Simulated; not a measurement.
# Molecular dynamics of Cs$_{2}$NaBiBr$_{6}$

Input:

```yaml
accuracy: low
crystal:
  lattice:
    - [11.766643, 0.0, 0.0]
    - [0.0, 11.766643, 0.0]
    - [0.0, 0.0, 11.766643]
  atoms:
    - { symbol: Cs, position: [0.75, 0.75, 0.75] }
    - { symbol: Cs, position: [0.25, 0.25, 0.25] }
    - { symbol: Na, position: [0.5, 0.5, 0.5] }
    - { symbol: Bi, position: [0.0, 0.0, 0.0] }
    - { symbol: Br, position: [0.24656, 0.5, 0.5] }
    - { symbol: Br, position: [0.5, 0.5, 0.24656] }
    - { symbol: Br, position: [0.75344, 0.5, 0.5] }
    - { symbol: Br, position: [0.5, 0.24656, 0.5] }
    - { symbol: Br, position: [0.5, 0.75344, 0.5] }
    - { symbol: Br, position: [0.5, 0.5, 0.75344] }
    - { symbol: Cs, position: [0.25, 0.25, 0.75] }
    - { symbol: Cs, position: [0.75, 0.75, 0.25] }
    - { symbol: Na, position: [0.0, 0.0, 0.5] }
    - { symbol: Bi, position: [0.5, 0.5, 0.0] }
    - { symbol: Br, position: [0.74656, 0.0, 0.5] }
    - { symbol: Br, position: [0.0, 0.0, 0.24656] }
    - { symbol: Br, position: [0.25344, 0.0, 0.5] }
    - { symbol: Br, position: [0.0, 0.74656, 0.5] }
    - { symbol: Br, position: [0.0, 0.25344, 0.5] }
    - { symbol: Br, position: [0.0, 0.0, 0.75344] }
    - { symbol: Cs, position: [0.25, 0.75, 0.25] }
    - { symbol: Cs, position: [0.75, 0.25, 0.75] }
    - { symbol: Na, position: [0.0, 0.5, 0.0] }
    - { symbol: Bi, position: [0.5, 0.0, 0.5] }
    - { symbol: Br, position: [0.74656, 0.5, 0.0] }
    - { symbol: Br, position: [0.0, 0.5, 0.74656] }
    - { symbol: Br, position: [0.25344, 0.5, 0.0] }
    - { symbol: Br, position: [0.0, 0.24656, 0.0] }
    - { symbol: Br, position: [0.0, 0.75344, 0.0] }
    - { symbol: Br, position: [0.0, 0.5, 0.25344] }
    - { symbol: Cs, position: [0.75, 0.25, 0.25] }
    - { symbol: Cs, position: [0.25, 0.75, 0.75] }
    - { symbol: Na, position: [0.5, 0.0, 0.0] }
    - { symbol: Bi, position: [0.0, 0.5, 0.5] }
    - { symbol: Br, position: [0.24656, 0.0, 0.0] }
    - { symbol: Br, position: [0.5, 0.0, 0.74656] }
    - { symbol: Br, position: [0.75344, 0.0, 0.0] }
    - { symbol: Br, position: [0.5, 0.74656, 0.0] }
    - { symbol: Br, position: [0.5, 0.25344, 0.0] }
    - { symbol: Br, position: [0.5, 0.0, 0.25344] }
basis:
  ecutwfc: 420.0
kpoints:
  mp_grid: { grid: [1, 1, 1] }
hamiltonian:
  xc: pbe
scf:
  occupations: { method: fermi_dirac, width: 0.05 }
  lower_state_search: "off"
md:
  timestep: 2
  n_steps: 330
  ensemble: nvt_nose_hoover
  temperature: 900.0
  initial_velocities: maxwell_boltzmann
  seed: 229354
  nose_hoover: { tau: 50.0, chain_length: 3 }
```

Run as:

```bash
$ dft run input.yaml --threads 4 --pin off --max-ram 10240MiB --backend cpu --events-out ev --progress --plain --runs-dir out
```

It starts from an unrelaxed structure (largest force component 0.11 eV/Å).

Output, in part (step lines):

```
md step     0: t =     0.00 fs  T =   900.0 K  F+E_penalty+E_count = -167749.79197702 eV  E_kin = 4.537026 eV  conserved = -167745.25495106 eV  (7 SCF iters)
md step     1: t =     2.00 fs  T =   899.5 K  F+E_penalty+E_count = -167749.78966620 eV  E_kin = 4.534719 eV  conserved = -167745.25494772 eV  (7 SCF iters)
md step     2: t =     4.00 fs  T =   897.4 K  F+E_penalty+E_count = -167749.77860340 eV  E_kin = 4.523672 eV  conserved = -167745.25494367 eV  (7 SCF iters)
md step     3: t =     6.00 fs  T =   893.4 K  F+E_penalty+E_count = -167749.75885876 eV  E_kin = 4.503991 eV  conserved = -167745.25493788 eV  (7 SCF iters)
md step     4: t =     8.00 fs  T =   887.9 K  F+E_penalty+E_count = -167749.73053617 eV  E_kin = 4.475841 eV  conserved = -167745.25493129 eV  (7 SCF iters)
md step     5: t =    10.00 fs  T =   880.6 K  F+E_penalty+E_count = -167749.69377255 eV  E_kin = 4.439449 eV  conserved = -167745.25492175 eV  (3 SCF iters)
md step     6: t =    12.00 fs  T =   871.8 K  F+E_penalty+E_count = -167749.64874015 eV  E_kin = 4.395099 eV  conserved = -167745.25490908 eV  (3 SCF iters)
md step     7: t =    14.00 fs  T =   861.5 K  F+E_penalty+E_count = -167749.59566120 eV  E_kin = 4.343146 eV  conserved = -167745.25489451 eV  (3 SCF iters)
[... lines left out ...]
```

The steps, from the saved trajectory:

| time (fs) | T (K) | potential energy less start (eV) | conserved less start (meV/atom) |
| --- | --- | --- | --- |
| 0 | 900 | 0.000 | 0.00 |
| 22 | 807 | 0.482 | 0.00 |
| 44 | 634 | 1.541 | 0.02 |
| 66 | 662 | 1.989 | 0.02 |
| 88 | 805 | 1.939 | 0.01 |
| 110 | 819 | 2.226 | 0.01 |
| 132 | 723 | 3.044 | 0.02 |
| 154 | 626 | 4.001 | 0.03 |
| 176 | 636 | 4.546 | 0.03 |
| 198 | 804 | 4.327 | 0.02 |
| 220 | 970 | 4.059 | 0.02 |
| 242 | 1017 | 4.173 | 0.02 |
| 264 | 922 | 4.756 | 0.03 |
| 286 | 828 | 5.285 | 0.03 |
| 308 | 833 | 5.441 | 0.03 |
| 330 | 921 | 5.349 | 0.03 |
| 352 | 953 | 5.579 | 0.03 |
| 374 | 937 | 5.972 | 0.04 |
| 396 | 952 | 6.169 | 0.04 |
| 418 | 999 | 6.148 | 0.04 |
| 440 | 1050 | 5.958 | 0.04 |
| 462 | 1023 | 5.752 | 0.04 |
| 484 | 888 | 5.584 | 0.03 |
| 506 | 800 | 5.381 | 0.03 |
| 528 | 830 | 4.984 | 0.02 |
| 550 | 822 | 4.970 | 0.03 |
| 572 | 863 | 4.846 | 0.04 |
| 594 | 1016 | 4.228 | 0.03 |
| 616 | 1092 | 3.778 | 0.03 |
| 638 | 981 | 3.721 | 0.03 |
| 660 | 826 | 3.650 | 0.03 |

All steps were run. The conserved energy stayed within 0.04 meV per atom of its start (net change 0.028 meV per atom), so the integration is sound. A run of 0.66 ps of so small a system gives no equilibrium averages. Limits of this set-up: coarse k mesh, low accuracy level.

Mean squared displacements from the first frame to the last, about the centre of mass: Cs 0.42 Å², Na 0.61 Å², Bi 0.26 Å², Br 0.56 Å².

Last frame:

```xyz
40
Lattice="11.7666 0.0000 0.0000 0.0000 11.7666 0.0000 0.0000 0.0000 11.7666" Properties=species:S:1:pos:R:3
Cs 8.127 8.760 9.137
Cs 2.924 3.256 2.824
Na 6.250 5.615 6.377
Bi 0.346 -0.234 -0.320
Br 2.309 6.635 6.608
Br 5.010 6.072 3.066
Br 8.548 5.516 5.028
Br 5.377 2.971 5.684
Br 5.774 8.803 6.494
Br 6.188 5.299 9.151
Cs 2.810 3.562 8.501
Cs 8.916 8.421 3.085
Na 0.493 0.222 5.282
Bi 5.627 5.947 0.048
Br 9.159 0.220 5.923
Br 0.691 0.465 2.799
Br 3.515 -0.608 5.739
Br -0.866 8.781 5.764
Br -0.294 3.054 6.546
Br 0.370 -1.445 8.877
Cs 2.927 9.291 2.303
Cs 8.910 3.082 8.810
Na -0.510 5.975 0.858
Bi 6.289 -0.087 5.650
Br 8.605 6.192 0.242
Br -0.611 5.946 9.146
Br 2.793 5.431 -0.398
Br 0.013 2.810 -0.219
Br 0.108 8.638 0.541
Br 0.068 5.891 3.518
Cs 9.303 2.487 2.446
Cs 3.670 9.059 9.007
Na 6.144 0.447 -0.242
Bi -0.528 5.922 6.319
Br 3.045 0.486 -0.266
Br 6.562 0.101 8.653
Br 9.092 0.217 -0.442
Br 5.543 8.774 -0.019
Br 5.881 3.237 0.707
Br 6.301 -0.339 2.614
```

Run time: 22 min on 4 threads of Arm Neoverse V1 (shared host), peak memory 1.5 GiB.
